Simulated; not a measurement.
# CoIr (R-3m): further runs

One crystal, CoIr, is run at these levels: PBEsol; tasks: single point.

Everything below comes from runs of the program. Logs are shortened: lines on timing, memory, paths and dates and some standing lists are left out, and cuts for length are marked.

## 1. The crystal as given

The structure is trigonal, space group R-3m (No. 166). The conventional cell has a = 2.648 Å, b = 2.648 Å, c = 12.494 Å, α = 90.00°, β = 90.00°, γ = 120.00°. Around Ir (site symmetry -3m) lie 6 Co at 2.58 Å and 6 Ir at 2.65 Å. Around Co (site symmetry -3m) lie 6 Ir at 2.58 Å and 6 Co at 2.65 Å.

The cell comes from a database or a generator and needn't be the stable form of this composition.

## 2. Single point, PBEsol, collinear spin, ferromagnetic start, 11.89 Å³/atom (volume scaled by 0.94)

input.yaml reads:

```yaml
crystal:
  lattice:
    - [1.2971796343, 0.748927011, 4.0797559085]
    - [-1.2971796343, 0.748927011, 4.0797559085]
    - [0.0, -1.4978540222, 4.0797559085]
  atoms:
    - { symbol: Ir, position: [0.5, 0.5, 0.5], spin: 0.6 }
    - { symbol: Co, position: [0.0, 0.0, 0.0], spin: 2.0 }
kpoints:
  mp_grid: { grid: [12, 12, 12] }
scf:
  occupations: { method: fermi_dirac, width: 0.05 }
hamiltonian:
  xc: pbesol
  pseudopotentials: { kind: all_electron, lapw: { basis_error: 0.0005 } }
magnetization:
  spin_polarized: true
output:
  forces: true
  stress: true
  eigenvalues: true
```

Potentials or basis: all-electron LAPW, scalar-relativistic.

Launch:

```
> dft run input.yaml --threads 2 --pin off --max-ram 6144MiB --backend cpu --events-out ev --progress --plain --runs-dir out
```

The program printed:

```text
Warning: RAYON_NUM_THREADS=2 ignored (pool sized by the plan → 2); use --threads N
LAPW: plane waves up to 9.454 Å⁻¹, error target 5.0e-4 eV per atom; small_component_spin mean_spin; Co in spheres of 1.234 Å, 17 of its electrons in bands, Dirac shells []; Ir in spheres of 1.297 Å, 47 of its electrons in bands, Dirac shells [] (how accurate: hamiltonian.pseudopotentials.lapw.basis_error, Limitations)
Engine: dft, aarch64-unknown-linux-gnu
Pseudopotentials: kind: all_electron
Pseudopotential: Ir, LAPW, valence charge 47, lapw/all_electron/scalar/gaussian/Ir, Koelling and Harmon's equation, gaussian nucleus
Pseudopotential: Co, LAPW, valence charge 17, lapw/all_electron/scalar/gaussian/Co, Koelling and Harmon's equation, gaussian nucleus
Functional definition: PBEsol
  exchange = pbesol_x
  correlation = pbesol_c
Crystal: 2 atoms, lattice volume = 23.781 Å³
Basis set: ecut = 340.54044562709026 eV, 337 PW (Γ), FFT grids on a1−a3, a2−a3, a3, exchange–correlation at level 2
Bands: 40, of which v1, the nominal top of the filled ones, is band 32 counted from 1 (31 counted from 0)
Symmetry: 12 space group operations
Space group: R-3m (ITA 166), of the structure as read, at distance tolerance 2.9e-5 Å
Magnetic group: BNS 166.97 (UNI 1327), of the structure as read, at distance tolerance 2.9e-5 Å
k-points: 189 of 1728
Non-local potential: Ir, projectors of the file, none
Non-local potential: Co, projectors of the file, none
Initial density: superposition of atomic densities (chi_scale 0.1, normalization cell)
Starting moments: Σ|m| = 2.6 μB on 2 of 2 sites
Initial wavefunctions: plane waves of lowest kinetic energy (no species holds an atomic orbital)
Functional: x = pbesol(κ = 0.804, μ = 0.12345679012345678), c = pbesol(β = 0.046)
iter 1 solved again at ethr=7.82e-4 eV; its pass at ethr=1.00e-1 eV (dr2=5.00e-1 eV) is discarded
SCF iter   1: F=—  HF=-522773.933313 eV  |F-HF|=—  |Δ(HF+E_count)|=         —  Δρ=3.35e-2 (↑2.85e-2 ↓3.35e-2)  dr2=5.00e-1  dr2_m=1.62e-1  M=1.449 μB ∫|m|=1.486 μB  β_m=0.30  ethr=7.82e-4  ⟨swp⟩=2.3  Hψ=94078  notcnv=0
Mixer restart at iter 1: flushing history
preconditioner: auto → Kerker (q_TF=auto, 3.218 Å⁻¹)  [metal: Δε(μ)=0.006 eV  Ē_g=13.223 eV  σ=0.050 eV  W_gap=0.03  n_scr=16 (ndim 8)  ℏωp=32.3 eV  f_vac=0.000  D(μ)=2.43/eV (n_scr^D=28)]
spin=Collinear: Kerker preconditioning applied to the charge; magnetization (m = ρ↑ − ρ↓) channel mixes plain (no charge-response kernel on spin).
SCF iter   2: F=—  HF=-522773.984749 eV  |F-HF|=—  |Δ(HF+E_count)|=   5.14e-2  Δρ=2.27e-2 (↑2.01e-2 ↓2.27e-2)  dr2=1.72e-1  dr2_m=8.35e-2  M=1.426 μB ∫|m|=1.472 μB  β_m=0.55  ethr=7.82e-4  ⟨swp⟩=2.0  Hψ=44586  notcnv=0
SCF iter   3: F=—  HF=-522774.062213 eV  |F-HF|=—  |Δ(HF+E_count)|=   7.75e-2  Δρ=1.31e-2 (↑8.23e-3 ↓1.31e-2)  dr2=1.84e-1  dr2_m=1.14e-2  M=1.280 μB ∫|m|=1.352 μB  β_m=0.50  ethr=2.69e-4  ⟨swp⟩=2.0  Hψ=45739  notcnv=0
iter 4 solved again at ethr=2.15e-6 eV; its pass at ethr=2.69e-4 eV (dr2=1.38e-3 eV) is discarded
SCF iter   4: F=—  HF=-522774.025429 eV  |F-HF|=—  |Δ(HF+E_count)|=   3.68e-2  Δρ=1.88e-3 (↑1.88e-3 ↓1.71e-3)  dr2=1.38e-3  dr2_m=4.39e-5  M=1.277 μB ∫|m|=1.359 μB  β_m=0.48  ethr=2.15e-6  ⟨swp⟩=2.0  Hψ=73149  notcnv=0
SCF iter   5: F=—  HF=-522774.023570 eV  |F-HF|=—  |Δ(HF+E_count)|=         —  Δρ=1.38e-3 (↑1.38e-3 ↓1.23e-3)  dr2=4.30e-3  dr2_m=1.57e-5  M=1.260 μB ∫|m|=1.343 μB  β_m=0.58  ethr=2.15e-6  ⟨swp⟩=2.8  Hψ=43544  notcnv=0
the basis was enlarged: its passes take 2.2 MiB over the memory plan, 2 of 2 planned eigensolver slots
SCF iter   6: F=—  HF=-522774.023617 eV  |F-HF|=—  |Δ(HF+E_count)|=   4.73e-5  Δρ=1.14e-3 (↑1.14e-3 ↓9.96e-4)  dr2=3.52e-3  dr2_m=6.26e-6  M=1.258 μB ∫|m|=1.340 μB  β_m=0.73  ethr=2.15e-6  ⟨swp⟩=2.0  Hψ=42957  notcnv=0
SCF iter   7: F=—  HF=-522774.023187 eV  |F-HF|=—  |Δ(HF+E_count)|=   4.30e-4  Δρ=3.75e-4 (↑3.75e-4 ↓1.72e-4)  dr2=1.96e-4  dr2_m=5.45e-6  M=1.267 μB ∫|m|=1.348 μB  β_m=0.86  ethr=2.15e-6  ⟨swp⟩=2.0  Hψ=42906  notcnv=0
SCF iter   8: F=—  HF=-522774.023167 eV  |F-HF|=—  |Δ(HF+E_count)|=   2.04e-5  Δρ=8.48e-5 (↑4.06e-5 ↓8.48e-5)  dr2=2.43e-6  dr2_m=3.74e-7  M=1.274 μB ∫|m|=1.355 μB  β_m=0.93  ethr=3.07e-7  ⟨swp⟩=2.0  Hψ=42958  notcnv=0
SCF iter   9: F=—  HF=-522774.023166 eV  |F-HF|=—  |Δ(HF+E_count)|=   5.15e-7  Δρ=1.92e-5 (↑1.92e-5 ↓1.87e-5)  dr2=1.28e-7  dr2_m=6.08e-8  M=1.274 μB ∫|m|=1.356 μB  β_m=0.96  ethr=3.79e-9  ⟨swp⟩=2.5  Hψ=43632  notcnv=0
SCF iter  10: F=—  HF=-522774.023166 eV  |F-HF|=—  |Δ(HF+E_count)|=   9.48e-8  Δρ=4.34e-6 (↑4.34e-6 ↓3.97e-6)  dr2=7.55e-9  dr2_m=1.05e-9  M=1.275 μB ∫|m|=1.357 μB  β_m=0.98  ethr=2.00e-10  ⟨swp⟩=2.5  Hψ=43594  notcnv=0
SCF iter  11: F=-522774.023166 eV  HF=-522774.023166 eV  |F-HF|=3.15e-8  |Δ(HF+E_count)|=   5.24e-9  Δρ=2.83e-6 (↑2.05e-6 ↓2.83e-6)  dr2=1.39e-8  dr2_m=6.23e-11  M=1.275 μB ∫|m|=1.357 μB  ethr=1.20e-11 (applied; sched 1.18e-11)  ⟨swp⟩=2.0  Hψ=42963  notcnv=0
SCF 1 converged in 11 iterations: F = -522774.023166 eV  dr2 = 1.39e-8
SCF converged after 11 iterations
Magnetization: 1.2749 μB (32.6375 up, 31.3625 down)
Absolute magnetization: 1.3566 μB (∫|ρ↑−ρ↓|)
Spin contamination: 0.0394 ħ² per cell (⟨S²⟩ above its minimum at these occupations)
Per-site moments (μB) at R_I (Å): [(0.12733144602460555, 1.2971796149845984), (1.1798602183882476, 1.2335650479423934)]
Free energy (F): -522774.023166 eV
Harris-Foulkes:  -522774.023166 eV  (|F-HF|=3.15e-8)
Internal energy: -522774.002242 eV  (E = F + TS)
E sigma→0 (E₀):  -522774.012704 eV
Entropy (-TS):   -0.020924 eV (-10.462 meV/atom)
Fermi energy:    27.737516 eV
--- Per-component energies (eV) ---
  E_band       = -5903.840962
  E_kinetic    = 587072.386297
  E_xc         = -10930.150935
  E_electrostatic = -1098916.237603  (all electrons and nuclei)
  E_smearing   = -0.020924  (= −TS)
  E_closure    = 0.000000  (closes the sum)
  E_atoms      = -522754.976626  (free atoms, spherical and without spin; not in F)
  Σ components = -522774.023166   (vs F -522774.023166, Δ=0.00e0)
  Basis errors (estimates in eV, not in F): energy 1.2e-4 per atom: plane waves 9.7e-5 (5.0e-5 summed), levels above the bands 3.0e-157, relativity 1.2e-8, radial functions 2.2e-5, core shells 1.6e-8; eigenvalues (radial functions only) 1.1e-6; not estimated: angular momenta, meshes, grids; target (lapw.basis_error) 5.0e-4; muffin-tin radii Co 1.234 Å, Ir 1.297 Å
--- Forces (eV/Å), atoms counted from 1 ---
  atom   1  Ir     0.00000000     0.00000000     0.00000000
  atom   2  Co    -0.00000000     0.00000000     0.00000000
  max |Σ_I F_I| component: 8.41e-30 eV/Å
--- Stress (GPa, compression-positive) ---
       14.846881       0.000000       0.000000
        0.000000      14.846881       0.000000
        0.000000       0.000000      12.909525
  P = ⅓ Tr σ = 14.2011 GPa (142.011 kbar)
--- Band table (eV; the first three rows and the last of 378) ---
  k-point 0 ↑: bands = ["-462.7449", "-462.7449", "-462.7223", "-257.5049", "-257.5049", "-257.4883", "-257.4683", "-257.4683", "-67.7574", "-65.1254", "-31.2310", "-31.0639", "-31.0639", "-29.4124", "-29.3896", "-29.3694", "-29.3694", "-29.3677", "-29.3592", "-29.3592", "-21.9497", "-21.5540", "-21.5540", "16.9395", "20.4764", "23.7011", "23.7011", "24.8754", "24.8754", "25.0014", "26.4967", "26.4967", "27.5694", "28.4131", "28.4131", "35.9591", "42.3582", "45.9756", "48.1761", "48.1761"]
  k-point 1 ↑: bands = ["-462.7449", "-462.7449", "-462.7223", "-257.5049", "-257.5049", "-257.4883", "-257.4683", "-257.4683", "-67.7559", "-65.1199", "-31.2290", "-31.0747", "-31.0666", "-29.4118", "-29.3906", "-29.3696", "-29.3693", "-29.3674", "-29.3595", "-29.3591", "-21.9417", "-21.6212", "-21.5698", "17.2489", "20.6905", "23.4998", "23.9349", "24.6726", "24.9473", "25.0663", "26.3250", "26.4978", "26.5328", "28.3047", "29.8011", "35.9780", "42.9563", "45.9720", "46.9551", "48.0769"]
  k-point 2 ↑: bands = ["-462.7449", "-462.7449", "-462.7223", "-257.5049", "-257.5048", "-257.4883", "-257.4683", "-257.4683", "-67.7520", "-65.1051", "-31.2237", "-31.1040", "-31.0737", "-29.4101", "-29.3933", "-29.3702", "-29.3689", "-29.3664", "-29.3603", "-29.3590", "-21.9198", "-21.8024", "-21.6127", "18.1037", "21.2534", "23.0699", "24.0158", "24.5560", "25.1676", "25.2126", "25.4762", "26.1656", "26.6782", "28.0131", "31.5207", "36.1581", "43.3444", "45.0991", "46.2154", "47.6382"]
  k-point 188 ↓: bands = ["-462.7360", "-462.7360", "-462.7104", "-257.4946", "-257.4946", "-257.4770", "-257.4550", "-257.4550", "-66.3505", "-65.0468", "-29.9611", "-29.6372", "-29.6372", "-29.3967", "-29.3750", "-29.3500", "-29.3488", "-29.3488", "-29.3393", "-29.3393", "-21.8601", "-21.4640", "-21.4640", "18.2147", "21.0940", "23.5325", "24.1384", "24.1384", "25.8125", "26.6467", "26.6467", "27.3422", "27.3422", "27.4038", "27.4038", "41.5661", "43.0798", "45.7738", "50.3358", "50.4420"]
```

It took 1.7 min on 2 threads of Arm Neoverse V1, shared host; peak memory 1.4 GiB.

Results:

| Quantity | Value |
| --- | --- |
| Free energy | -522774.0232 eV |
| Pressure | 14.2 GPa |
| Band gap on the k mesh | none (metal or under the smearing width) |
| Net moment | 1.27 μB per cell |
| Absolute moment | 1.36 μB per cell |
| Site moments | Ir +0.13; Co +1.18 μB |

## 3. Single point, PBEsol, collinear spin, ferromagnetic start, 12.14 Å³/atom (volume scaled by 0.96)

input.yaml: that of step 2 with these lines changed.

```diff
@@ -2,5 +2,5 @@
   lattice:
-    - [1.2971796343, 0.748927011, 4.0797559085]
-    - [-1.2971796343, 0.748927011, 4.0797559085]
-    - [0.0, -1.4978540222, 4.0797559085]
+    - [1.3063150032, 0.7542013187, 4.1084875306]
+    - [-1.3063150032, 0.7542013187, 4.1084875306]
+    - [0.0, -1.5084026375, 4.1084875306]
   atoms:
```

Potentials or basis: all-electron LAPW, scalar-relativistic.

Launch:

```
> dft run input.yaml --threads 2 --pin off --max-ram 6144MiB --backend cpu --events-out ev --progress --plain --runs-dir out
```

Wall time 1.7 min (2 threads of Arm Neoverse V1, shared host); peak memory 1.4 GiB.

It converged, with:

| Item | Value |
| --- | --- |
| Free energy | -522774.0563 eV |
| Pressure | 6.9 GPa |
| Band gap on the k mesh | none (metal or under the smearing width) |
| Net moment | 1.37 μB per cell |
| Absolute moment | 1.45 μB per cell |
| Site moments | Ir +0.14; Co +1.26 μB |

## 4. Single point, PBEsol, collinear spin, ferromagnetic start, 12.40 Å³/atom (volume scaled by 0.98)

input.yaml: that of step 3 with these lines changed.

```diff
@@ -2,5 +2,5 @@
   lattice:
-    - [1.3063150032, 0.7542013187, 4.1084875306]
-    - [-1.3063150032, 0.7542013187, 4.1084875306]
-    - [0.0, -1.5084026375, 4.1084875306]
+    - [1.3153243569, 0.7594028715, 4.1368228227]
+    - [-1.3153243569, 0.7594028715, 4.1368228227]
+    - [0.0, -1.518805743, 4.1368228227]
   atoms:
```

Launch:

```
> dft run input.yaml --threads 2 --pin off --max-ram 6144MiB --backend cpu --events-out ev --progress --plain --runs-dir out
```

Run time: 1.8 min. Hardware: 2 threads of Arm Neoverse V1, shared host; peak memory 1.4 GiB.

The run converged. Its results:

```yaml
Free_energy: -522774.0677 eV
Pressure: 0.5 GPa
Band_gap_on_the_k_mesh: none (metal or under the smearing width)
Net_moment: 1.46 μB per cell
Absolute_moment: 1.55 μB per cell
Site_moments: Ir +0.15; Co +1.34 μB
```

## 5. Single point, PBEsol, collinear spin, ferromagnetic start, 12.65 Å³/atom

input.yaml: that of step 4 with these lines changed.

```diff
@@ -2,5 +2,5 @@
   lattice:
-    - [1.3153243569, 0.7594028715, 4.1368228227]
-    - [-1.3153243569, 0.7594028715, 4.1368228227]
-    - [0.0, -1.518805743, 4.1368228227]
+    - [1.3242119532, 0.7645341276, 4.1647751762]
+    - [-1.3242119532, 0.7645341276, 4.1647751762]
+    - [0.0, -1.5290682553, 4.1647751762]
   atoms:
```

Launch:

```
> dft run input.yaml --threads 2 --pin off --max-ram 6144MiB --backend cpu --events-out ev --progress --plain --runs-dir out
```

Wall time 1.8 min (2 threads of Arm Neoverse V1, shared host); peak memory 1.4 GiB.

Results (log left out):

```
Free energy            : -522774.0602 eV
Pressure               : -5.1 GPa
Band gap on the k mesh : none (metal or under the smearing width)
Net moment             : 1.55 μB per cell
Absolute moment        : 1.65 μB per cell
Site moments           : Ir +0.17; Co +1.42 μB
```

## 6. Single point, PBEsol, collinear spin, ferromagnetic start, 12.90 Å³/atom (volume scaled by 1.02)

input.yaml: that of step 5 with these lines changed.

```diff
@@ -2,5 +2,5 @@
   lattice:
-    - [1.3242119532, 0.7645341276, 4.1647751762]
-    - [-1.3242119532, 0.7645341276, 4.1647751762]
-    - [0.0, -1.5290682553, 4.1647751762]
+    - [1.3329818244, 0.7695974151, 4.1923572726]
+    - [-1.3329818244, 0.7695974151, 4.1923572726]
+    - [0.0, -1.5391948303, 4.1923572726]
   atoms:
```

Potentials or basis: all-electron LAPW, scalar-relativistic.

Launch:

```
> dft run input.yaml --threads 2 --pin off --max-ram 6144MiB --backend cpu --events-out ev --progress --plain --runs-dir out
```

Wall time 1.7 min (2 threads of Arm Neoverse V1, shared host); peak memory 1.3 GiB.

The run converged. Its results:

```
Free energy            : -522774.0361 eV
Pressure               : -10.1 GPa
Band gap on the k mesh : none (metal or under the smearing width)
Net moment             : 1.65 μB per cell
Absolute moment        : 1.76 μB per cell
Site moments           : Ir +0.19; Co +1.50 μB
```

## 7. Single point, PBEsol, collinear spin, ferromagnetic start, 13.16 Å³/atom (volume scaled by 1.04)

input.yaml: that of step 6 with these lines changed.

```diff
@@ -2,5 +2,5 @@
   lattice:
-    - [1.3329818244, 0.7695974151, 4.1923572726]
-    - [-1.3329818244, 0.7695974151, 4.1923572726]
-    - [0.0, -1.5391948303, 4.1923572726]
+    - [1.341637793, 0.7745949409, 4.2195811346]
+    - [-1.341637793, 0.7745949409, 4.2195811346]
+    - [0.0, -1.5491898819, 4.2195811346]
   atoms:
```

Launch:

```
> dft run input.yaml --threads 2 --pin off --max-ram 6144MiB --backend cpu --events-out ev --progress --plain --runs-dir out
```

It took 1.7 min on 2 threads of Arm Neoverse V1, shared host; peak memory 1.3 GiB.

It converged, with:

| Item | Value |
| --- | --- |
| Free energy | -522773.9972 eV |
| Pressure | -14.4 GPa |
| Band gap on the k mesh | none (metal or under the smearing width) |
| Net moment | 1.74 μB per cell |
| Absolute moment | 1.86 μB per cell |
| Site moments | Ir +0.21; Co +1.58 μB |

## 8. Single point, PBEsol, collinear spin, ferromagnetic start, 13.41 Å³/atom (volume scaled by 1.06)

input.yaml: that of step 7 with these lines changed.

```diff
@@ -2,5 +2,5 @@
   lattice:
-    - [1.341637793, 0.7745949409, 4.2195811346]
-    - [-1.341637793, 0.7745949409, 4.2195811346]
-    - [0.0, -1.5491898819, 4.2195811346]
+    - [1.3501834871, 0.7795287997, 4.2464581722]
+    - [-1.3501834871, 0.7795287997, 4.2464581722]
+    - [0.0, -1.5590575995, 4.2464581722]
   atoms:
```

Launch:

```
> dft run input.yaml --threads 2 --pin off --max-ram 6144MiB --backend cpu --events-out ev --progress --plain --runs-dir out
```

It took 99 s on 2 threads of Arm Neoverse V1, shared host; peak memory 1.3 GiB.

It converged, with:

```yaml
Free_energy: -522773.9454 eV
Pressure: -18.3 GPa
Band_gap_on_the_k_mesh: none (metal or under the smearing width)
Net_moment: 1.83 μB per cell
Absolute_moment: 1.95 μB per cell
Site_moments: Ir +0.23; Co +1.64 μB
```

## 9. For comparison

An earlier run on the cell as given: functional PBEsol; potentials or basis all-electron LAPW, scalar-relativistic; cutoff 301 eV (chosen from the basis error); basis error allowed 0.001 eV/atom; k mesh 12 × 12 × 12; occupations fermi-dirac, width 0.05 eV; collinear spin, ferromagnetic start; starting moments [0.6, 2.0] μB.

- Pressure: -5.1 GPa
- Band gap on the k mesh: none (metal or under the smearing width)
- Net moment: 1.55 μB per cell
- Absolute moment: 1.65 μB per cell
- Site moments: Ir +0.17; Co +1.42 μB
